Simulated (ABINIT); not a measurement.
# Si2Ru (Fm-3m) in ABINIT: reference runs

Reference runs on Si2Ru: the cell as given and a disturbed copy.

All numbers are computed with ABINIT 10.8.3 (patched build); they aren't measurements. Logs are shortened: lines on timing, memory, paths and dates and some standing lists are left out, and cuts for length are marked. The log counts tension as positive stress, the text compression.

**1. The structure**

Symmetry: Fm-3m, No. 225, cubic system. Conventional cell: a = 5.683 Å, b = 5.683 Å, c = 5.683 Å, α = 90.00°, β = 90.00°, γ = 90.00°. Around Ru (site symmetry m-3m) lie 8 Si at 2.46 Å. Around Si (site symmetry -43m) lie 4 Ru at 2.46 Å.

The cell comes from a database or a generator and needn't be the stable form of this composition.

**2. Single point, PBE**

The input, run.abi:

```
# Pseudopotentials
pp_dirpath "./"
pseudos "Ru.GGA_PBE-JTH.xml, Si.GGA_PBE-JTH.xml"

# Structure
structure "poscar:POSCAR"
natom 3

# Plane-wave basis
ecut 15.0
pawecutdg 30.0
pawxcdev 0

# k points
kptopt 1
ngkpt 8 8 8
nshiftk 1
shiftk 0.0 0.0 0.0

# Exchange and correlation
ixc 11

# Bands and occupations
nband 16
occopt 3
tsmear 0.00183747

# SCF cycle
nstep 100
tolvrs 1.0e-9

# Output
iomode 3
prtwf 0
prtden 0
prteig 0
prtebands 0
```

The input, POSCAR:

```
Si2Ru
1.0
    0.0000000000      2.8412940000      2.8412940000
    2.8412940000      0.0000000000      2.8412940000
    2.8412940000      2.8412940000      0.0000000000
Ru Si
1 2
Direct
    0.0000000000      0.0000000000      0.0000000000  Ru
    0.7500000000      0.7500000000      0.7500000000  Si
    0.2500000000      0.2500000000      0.2500000000  Si
```

Potentials or basis: JTH PAW PBE v2.0.

Run with:

```sh
$ abinit run.abi > log 2>&1
```

run.abo:

```text
.Version 10.8.3 of ABINIT
 Symmetries : space group Fm -3 m (#225); Bravais cF (face-center cubic)
================================================================================
 Values of the parameters that define the memory need of the present run
     intxc =       0    ionmov =       0      iscf =      17    lmnmax =      18
     lnmax =       6     mgfft =      30  mpssoang =       3    mqgrid =    3001
     natom =       3  nloc_mem =       2    nspden =       1   nspinor =       1
    nsppol =       1      nsym =      48    n1xccc =       1    ntypat =       2
    occopt =       3   xclevel =       2
       mpw =         881          nfft =       27000          nkpt =          29
 PAW method is used; the additional fine FFT grid is defined by:
   mgfftf=        40    nfftf =     64000
================================================================================
================================================================================

--------------------------------------------------------------------------------
------------- Echo of variables that govern the present computation ------------
--------------------------------------------------------------------------------
 -outvars: echo values of preprocessed input variables --------
            acell      1.0000000000E+00  1.0000000000E+00  1.0000000000E+00 Bohr
              amu      1.01070000E+02  2.80855000E+01
             ecut      1.50000000E+01 Hartree
              ixc          11
         kptrlatt        8    0    0      0    8    0      0    0    8
          kptrlen      6.07463274E+01
            natom           3
            nband          16
            ngfft          30      30      30
          ngfftdg          40      40      40
             nkpt          29
            nstep         100
             nsym          48
           ntypat           2
           occopt           3
        pawecutdg      3.00000000E+01 Hartree
         pawxcdev           0
           prtden           0
        prtebands           0
           prteig           0
            prtwf           0
            rprim      0.0000000000E+00  5.3692675032E+00  5.3692675032E+00
                       5.3692675032E+00  0.0000000000E+00  5.3692675032E+00
                       5.3692675032E+00  5.3692675032E+00  0.0000000000E+00
          spgroup         225
           tolvrs      1.00000000E-09
           tsmear      1.83747000E-03 Hartree
            typat      1  2  2
           useylm           1
           xangst      0.0000000000E+00  0.0000000000E+00  0.0000000000E+00
                       4.2619410000E+00  4.2619410000E+00  4.2619410000E+00
                       1.4206470000E+00  1.4206470000E+00  1.4206470000E+00
            xcart      0.0000000000E+00  0.0000000000E+00  0.0000000000E+00
                       8.0539012548E+00  8.0539012548E+00  8.0539012548E+00
                       2.6846337516E+00  2.6846337516E+00  2.6846337516E+00
             xred      0.0000000000E+00  0.0000000000E+00  0.0000000000E+00
                       7.5000000000E-01  7.5000000000E-01  7.5000000000E-01
                       2.5000000000E-01  2.5000000000E-01  2.5000000000E-01
            znucl       44.00000   14.00000

================================================================================

 chkinp: Checking input parameters for consistency.

================================================================================
== DATASET  1 ==================================================================

--- !DatasetInfo
iteration_state: {dtset: 1, }
dimensions: {natom: 3, nkpt: 29, mband: 16, nsppol: 1, nspinor: 1, nspden: 1, mpw: 881, }
cutoff_energies: {ecut:  15.0, pawecutdg:  30.0, }
electrons: {nelect:   2.40000000E+01, charge:   0.00000000E+00, occopt:   3.00000000E+00, tsmear:   1.83747000E-03, }
meta: {optdriver: 0, ionmov: 0, optcell: 0, iscf: 17, paral_kgb: 0, }
...

 Exchange-correlation functional for the present dataset will be:
  GGA: Perdew-Burke-Ernzerhof functional - ixc=11
  J.P.Perdew, K.Burke, M.Ernzerhof, PRL 77, 3865 (1996)

 Real(R)+Recip(G) space primitive vectors, cartesian coordinates (Bohr,Bohr^-1):
 R(1)=  0.0000000  5.3692675  5.3692675  G(1)= -0.0931226  0.0931226  0.0931226
 R(2)=  5.3692675  0.0000000  5.3692675  G(2)=  0.0931226 -0.0931226  0.0931226
 R(3)=  5.3692675  5.3692675  0.0000000  G(3)=  0.0931226  0.0931226 -0.0931226
 Unit cell volume ucvol=  3.0958159E+02 bohr^3
 Angles (23,13,12)=  6.00000000E+01  6.00000000E+01  6.00000000E+01 degrees

 Coarse grid specifications (used for wave-functions):

 getcut: wavevector=  0.0000  0.0000  0.0000  ngfft=  30  30  30
         ecut(hartree)=     15.000   => boxcut(ratio)=   2.26862

 getcut : COMMENT -
  Note that boxcut > 2.2 ; recall that boxcut=Gcut(box)/Gcut(sphere) = 2
  is sufficient for exact treatment of convolution.
  Such a large boxcut is a waste : you could raise ecut
  e.g. ecut=   19.299951 Hartrees makes boxcut=2

 Fine grid specifications (used for densities):

 getcut: wavevector=  0.0000  0.0000  0.0000  ngfft=  40  40  40
         ecut(hartree)=     30.000   => boxcut(ratio)=   2.13651

--- Pseudopotential description ------------------------------------------------
- pspini: atom type   1  psp file is ./Ru.GGA_PBE-JTH.xml
 Pseudopotential format is: paw10
 basis_size (lnmax)=  6 (lmn_size= 18), orbitals=   0   0   1   1   2   2
 Spheres core radius: rc_sph= 2.21046734
 Shapefunction is SIN type: shapef(r)=[sin(pi*r/rshp)/(pi*r/rshp)]**2
 Radius for shape functions =  2.00219127
 Compensation charge density is not taken into account in XC energy/potential

- pspini: atom type   2  psp file is ./Si.GGA_PBE-JTH.xml
 Pseudopotential format is: paw10
 basis_size (lnmax)=  4 (lmn_size=  8), orbitals=   0   0   1   1
 Spheres core radius: rc_sph= 1.90944987
 Shapefunction is BESSEL type: shapef(r,l)=aa(1,l)*jl(q(1,l)*r)+aa(2,l)*jl(q(2,l)*r)
 Radius for shape functions =  1.60149249
 Compensation charge density is not taken into account in XC energy/potential

   9.98966661E+02                                ecore*ucvol(ha*bohr**3)
--------------------------------------------------------------------------------

================================================================================

--- !BeginCycle
iteration_state: {dtset: 1, }
solver: {iscf: 17, nstep: 100, nline: 4, wfoptalg: 10, }
tolerances: {tolvrs: 1.00E-09, }
...

     iter   Etot(hartree)      deltaE(h)  residm     nres2
 ETOT  1  -100.71558987217    -1.007E+02 8.644E+00 1.740E+01
 ETOT  2  -103.77644771942    -3.061E+00 1.408E-01 1.926E+01
 ETOT  3  -103.69768155674     7.877E-02 6.720E-02 2.574E+00
 ETOT  4  -103.69749875797     1.828E-04 1.778E-02 1.228E+00
 ETOT  5  -103.69090846774     6.590E-03 7.323E-03 2.139E-01
 ETOT  6  -103.69096033145    -5.186E-05 4.239E-03 5.230E-03
 ETOT  7  -103.69154682032    -5.865E-04 4.799E-03 1.304E-03
 ETOT  8  -103.69174755396    -2.007E-04 2.214E-03 1.521E-03
 ETOT  9  -103.69182758313    -8.003E-05 1.568E-03 3.359E-04
 ETOT 10  -103.69187703193    -4.945E-05 7.560E-04 2.499E-04
[... 23 lines left out ...]
 ETOT 34  -103.69193429313    -1.049E-09 3.158E-05 1.252E-08
 ETOT 35  -103.69193429391    -7.781E-10 3.047E-05 7.146E-09
 ETOT 36  -103.69193429446    -5.497E-10 3.264E-05 6.845E-09
 ETOT 37  -103.69193429485    -3.978E-10 3.097E-05 6.727E-09
 ETOT 38  -103.69193429512    -2.632E-10 3.539E-05 1.660E-09
 ETOT 39  -103.69193429532    -2.003E-10 3.351E-05 2.408E-09
 ETOT 40  -103.69193429546    -1.455E-10 3.806E-05 1.619E-09
 ETOT 41  -103.69193429557    -1.040E-10 3.597E-05 1.377E-09
 ETOT 42  -103.69193429564    -7.286E-11 4.057E-05 1.079E-09
 ETOT 43  -103.69193429569    -5.296E-11 3.826E-05 7.619E-10

 At SCF step   43       nres2   =  7.62E-10 < tolvrs=  1.00E-09 =>converged.

 Cartesian components of stress tensor (hartree/bohr^3)
  sigma(1 1)=  1.66876989E-05  sigma(3 2)=  0.00000000E+00
  sigma(2 2)=  1.66876989E-05  sigma(3 1)=  0.00000000E+00
  sigma(3 3)=  1.66876989E-05  sigma(2 1)=  0.00000000E+00

--- !ResultsGS
iteration_state: {dtset: 1, }
comment   : Summary of ground state results
lattice_vectors:
- [  0.0000000,   5.3692675,   5.3692675, ]
- [  5.3692675,   0.0000000,   5.3692675, ]
- [  5.3692675,   5.3692675,   0.0000000, ]
lattice_lengths: [   7.59329,    7.59329,    7.59329, ]
lattice_angles: [ 60.000,  60.000,  60.000, ] # degrees, (23, 13, 12)
lattice_volume:   3.0958159E+02
convergence: {deltae: -5.296E-11, res2:  7.619E-10, residm:  3.826E-05, diffor: null, }
etotal    :  -1.03691934E+02
entropy   :   0.00000000E+00
fermie    :   3.49997773E-01
cartesian_stress_tensor: # hartree/bohr^3
- [  1.66876989E-05,   0.00000000E+00,   0.00000000E+00, ]
- [  0.00000000E+00,   1.66876989E-05,   0.00000000E+00, ]
- [  0.00000000E+00,   0.00000000E+00,   1.66876989E-05, ]
pressure_GPa:  -4.9097E-01
xred      :
- [  0.0000E+00,   0.0000E+00,   0.0000E+00, Ru]
- [  7.5000E-01,   7.5000E-01,   7.5000E-01, Si]
- [  2.5000E-01,   2.5000E-01,   2.5000E-01, Si]
cartesian_forces: # hartree/bohr
- [  2.08955041E-29,  -4.17910081E-30,  -2.08955041E-29, ]
- [  2.08955041E-30,  -1.04477520E-29,   2.29850545E-29, ]
- [ -2.29850545E-29,   1.46268528E-29,  -2.08955041E-30, ]
force_length_stats: {min:   2.53344523E-29, max:   2.98447494E-29, mean:   2.75012063E-29, }
...

 Integrated electronic density in atomic spheres:
 ------------------------------------------------
 Atom  Sphere_radius  Integrated_density
    1        2.21047         13.96267219
    2        1.90945          1.48524933
    3        1.90945          1.48524933

================================================================================

 ----iterations are completed or convergence reached----

 Mean square residual over all n,k,spin=   14.930E-08; max=  38.259E-06
 reduced coordinates (array xred) for    3 atoms
       0.000000000000      0.000000000000      0.000000000000
       0.750000000000      0.750000000000      0.750000000000
       0.250000000000      0.250000000000      0.250000000000
 rms dE/dt=  1.3084E-28; max dE/dt=  1.3463E-28; dE/dt below (all hartree)
    1       0.000000000000      0.000000000000      0.000000000000
    2      -0.000000000000     -0.000000000000      0.000000000000
    3      -0.000000000000      0.000000000000      0.000000000000

 cartesian coordinates (angstrom) at end:
    1      0.00000000000000     0.00000000000000     0.00000000000000
    2      4.26194100000000     4.26194100000000     4.26194100000000
    3      1.42064700000000     1.42064700000000     1.42064700000000

 cartesian forces (hartree/bohr) at end:
    1      0.00000000000000    -0.00000000000000    -0.00000000000000
    2      0.00000000000000    -0.00000000000000     0.00000000000000
    3     -0.00000000000000     0.00000000000000    -0.00000000000000
 frms,max,avg= 1.5913542E-29 2.2985054E-29   0.000E+00  0.000E+00  0.000E+00 h/b

 cartesian forces (eV/Angstrom) at end:
    1      0.00000000000000    -0.00000000000000    -0.00000000000000
    2      0.00000000000000    -0.00000000000000     0.00000000000000
    3     -0.00000000000000     0.00000000000000    -0.00000000000000
 frms,max,avg= 8.1830722E-28 1.1819390E-27   0.000E+00  0.000E+00  0.000E+00 e/A
 length scales=  1.000000000000  1.000000000000  1.000000000000 bohr
              =  0.529177210544  0.529177210544  0.529177210544 angstroms
 Fermi (or HOMO) energy (hartree) =   0.35000   Average Vxc (hartree)=  -0.41556
 Eigenvalues (hartree) for nkpt=  29  k points:
 kpt#   1, nband= 16, wtk=  0.00195, kpt=  0.0000  0.0000  0.0000 (reduced coord)
  -2.30440   -1.20535   -1.20535   -1.20535   -0.09404    0.16698    0.16698    0.16698
   0.26952    0.26952    0.29589    0.51026    0.51026    0.51026    0.51572    0.51572
      occupation numbers for kpt#   1
   2.00000    2.00000    2.00000    2.00000    2.00000    2.00000    2.00000    2.00000
   2.00000    2.00000    2.00000    0.00000    0.00000    0.00000    0.00000    0.00000
 prteigrs : prtvol=0 or 1, do not print more k-points.

--- !EnergyTerms
iteration_state     : {dtset: 1, }
comment             : Components of total free energy in Hartree
kinetic             :  1.48168133272976E+01
hartree             :  2.79789914601898E+01
xc                  : -8.75721390535884E+00
Ewald energy        : -7.26638846482003E+01
psp_core            :  3.22682842682462E+00
local_psp           : -7.84114786951497E+01
PAW spherical_terms :  1.01187038888320E+01
internal            : -1.03691240145565E+02
'-kT*entropy'       : -6.93858022883371E-04
total_energy        : -1.03691934003588E+02
total_energy_eV     : -2.82160126676439E+03
...

--- !EnergyTermsDC
iteration_state     : {dtset: 1, }
comment             : '"Double-counting" decomposition of free energy'
band_energy         : -8.74529039589427E+00
Ewald energy        : -7.26638846482003E+01
psp_core            :  3.22682842682462E+00
xc_dc               : -2.81306116529298E+01
PAW spherical_terms :  2.62171783252946E+00
internal            : -1.03691240437670E+02
'-kT*entropy'       : -6.93858022883371E-04
total_energy_dc     : -1.03691934295693E+02
total_energy_dc_eV  : -2.82160127471299E+03
...

--- !EnergyTermsWithPAWCore
iteration_state     : {dtset: 1, }
comment             : 'Components of total free energy, including PAW core contributions'
Total energy        : -5.11118789469118E+03
Total energy DC     : -5.11118789498328E+03
Total energy (eV)   : -1.39082507978224E+05
Total energy DC (eV): -1.39082507986173E+05
...

 Cartesian components of stress tensor (hartree/bohr^3)
  sigma(1 1)=  1.66876989E-05  sigma(3 2)=  0.00000000E+00
  sigma(2 2)=  1.66876989E-05  sigma(3 1)=  0.00000000E+00
  sigma(3 3)=  1.66876989E-05  sigma(2 1)=  0.00000000E+00

-Cartesian components of stress tensor (GPa)         [Pressure= -4.9097E-01 GPa]
- sigma(1 1)=  4.90969054E-01  sigma(3 2)=  0.00000000E+00
- sigma(2 2)=  4.90969054E-01  sigma(3 1)=  0.00000000E+00
- sigma(3 3)=  4.90969054E-01  sigma(2 1)=  0.00000000E+00

== END DATASET(S) ==============================================================
================================================================================

 -outvars: echo values of variables after computation  --------
            acell      1.0000000000E+00  1.0000000000E+00  1.0000000000E+00 Bohr
           etotal     -1.0369193430E+02
            fcart      2.0895504070E-29 -4.1791008140E-30 -2.0895504070E-29
                       2.0895504070E-30 -1.0447752035E-29  2.2985054477E-29
                      -2.2985054477E-29  1.4626852849E-29 -2.0895504070E-30
            rprim      0.0000000000E+00  5.3692675032E+00  5.3692675032E+00
                       5.3692675032E+00  0.0000000000E+00  5.3692675032E+00
                       5.3692675032E+00  5.3692675032E+00  0.0000000000E+00
           strten      1.6687698943E-05  1.6687698943E-05  1.6687698943E-05
                       0.0000000000E+00  0.0000000000E+00  0.0000000000E+00
           xangst      0.0000000000E+00  0.0000000000E+00  0.0000000000E+00
                       4.2619410000E+00  4.2619410000E+00  4.2619410000E+00
                       1.4206470000E+00  1.4206470000E+00  1.4206470000E+00
             xred      0.0000000000E+00  0.0000000000E+00  0.0000000000E+00
                       7.5000000000E-01  7.5000000000E-01  7.5000000000E-01
                       2.5000000000E-01  2.5000000000E-01  2.5000000000E-01
 Calculation completed.
```

Wall time 52 s (1 thread of Arm Neoverse V2, shared host); peak memory 0.11 GiB.

What came out:

```
Free energy                                           : -2821.6013 eV
Pressure                                              : -0.5 GPa
Band gap on the k mesh                                : none (metal or under the smearing width)
Valence electrons inside the program's atomic spheres : Ru 13.96; Si 1.49
```

Levels at points of the mesh, in eV from the Fermi level:
```tsv
k point	band 9	band 10	band 11	band 12	band 13	band 14	band 15	band 16
(0.00, 0.00, 0.00)	-2.19	-2.19	-1.47	4.36	4.36	4.36	4.51	4.51
(0.50, 0.00, 0.00)	-2.30	-1.75	-1.75	-0.19	-0.19	1.48	4.86	5.04
(0.50, 0.50, 0.00)	-3.06	-2.36	-2.36	-1.60	-1.28	3.05	4.70	7.49
```

**3. Single point, PBE (atoms moved at random, drawn with an rms of 0.05 Å)**

Edit run.abi of step 2 so:

```diff
@@ -5,4 +5,18 @@
 # Structure
-structure "poscar:POSCAR"
+acell 4.0181965095 4.0181965095 4.0181965095 Angstrom
+rprim
+     0.0000000000     0.7071067812     0.7071067812
+     0.7071067812     0.0000000000     0.7071067812
+     0.7071067812     0.7071067812     0.0000000000
+ntypat 2
+znucl 44 14
 natom 3
+typat 1 2 2
+xred
+     0.0066680000    -0.0154140000     0.0030230000
+     0.7466330000     0.7550040000     0.7487660000
+     0.2606820000     0.2396290000     0.2617440000
+chkprim 0
+chksymtnons 0
+tolsym 1.0e-6
 
@@ -25,3 +39,3 @@
 occopt 3
-tsmear 0.00183747
+tsmear 0.05 eV
 
@@ -37 +51,2 @@
 prtebands 0
+enunit 2
```

Potentials or basis: JTH PAW PBE v2.0.

Run with:

```sh
$ abinit run.abi > log 2>&1
```

Run time: 5.4 min. Hardware: 1 thread of Arm Neoverse V2, shared host; peak memory 0.21 GiB.

The run converged. Its results:

```yaml
Free_energy: -2821.5811 eV
Pressure: -0.1 GPa
Largest_force: 0.358 eV/Å
Band_gap_on_the_k_mesh: none (metal or under the smearing width)
Valence_electrons_inside_the_program's_atomic_spheres: Ru 13.95; Si 1.48
```

Forces on the atoms (eV/Å):
```
Ru   0.317 -0.012  0.166
Si  -0.182  0.270 -0.095
Si  -0.135 -0.258 -0.071
```

Stress tensor (GPa, compression positive):
```
-0.06  0.10 -2.70
 0.10 -0.16  0.24
-2.70  0.24 -0.03
```

Levels at points of the mesh, in eV from the Fermi level:
```
           k point  band 8  band 9  band 10  band 11  band 12  band 13  band 14  band 15  band 16
(0.00, 0.00, 0.00)   -4.94   -2.21    -2.20    -1.48     4.03     4.22     4.32     4.49     4.64
(0.50, 0.00, 0.00)   -4.25   -2.45    -1.83    -1.77    -0.44    -0.13     1.54     4.89     4.94
(0.00, 0.50, 0.00)   -4.42   -2.18    -1.77    -1.71    -0.25     0.05     1.37     4.77     4.93
(0.50, 0.50, 0.00)   -3.09   -3.08    -2.40    -2.37    -1.59    -1.30     3.02     4.67     7.46
(0.00, 0.00, 0.50)   -4.25   -2.44    -1.83    -1.77    -0.44    -0.12     1.53     4.89     4.94
(0.50, 0.00, 0.50)   -3.09   -3.07    -2.46    -2.29    -1.61    -1.30     3.02     4.68     7.45
(0.00, 0.50, 0.50)   -3.09   -3.08    -2.40    -2.36    -1.58    -1.30     3.02     4.67     7.47
(0.50, 0.50, 0.50)   -4.39   -2.22    -1.78    -1.71    -0.29     0.05     1.39     4.79     4.92
```
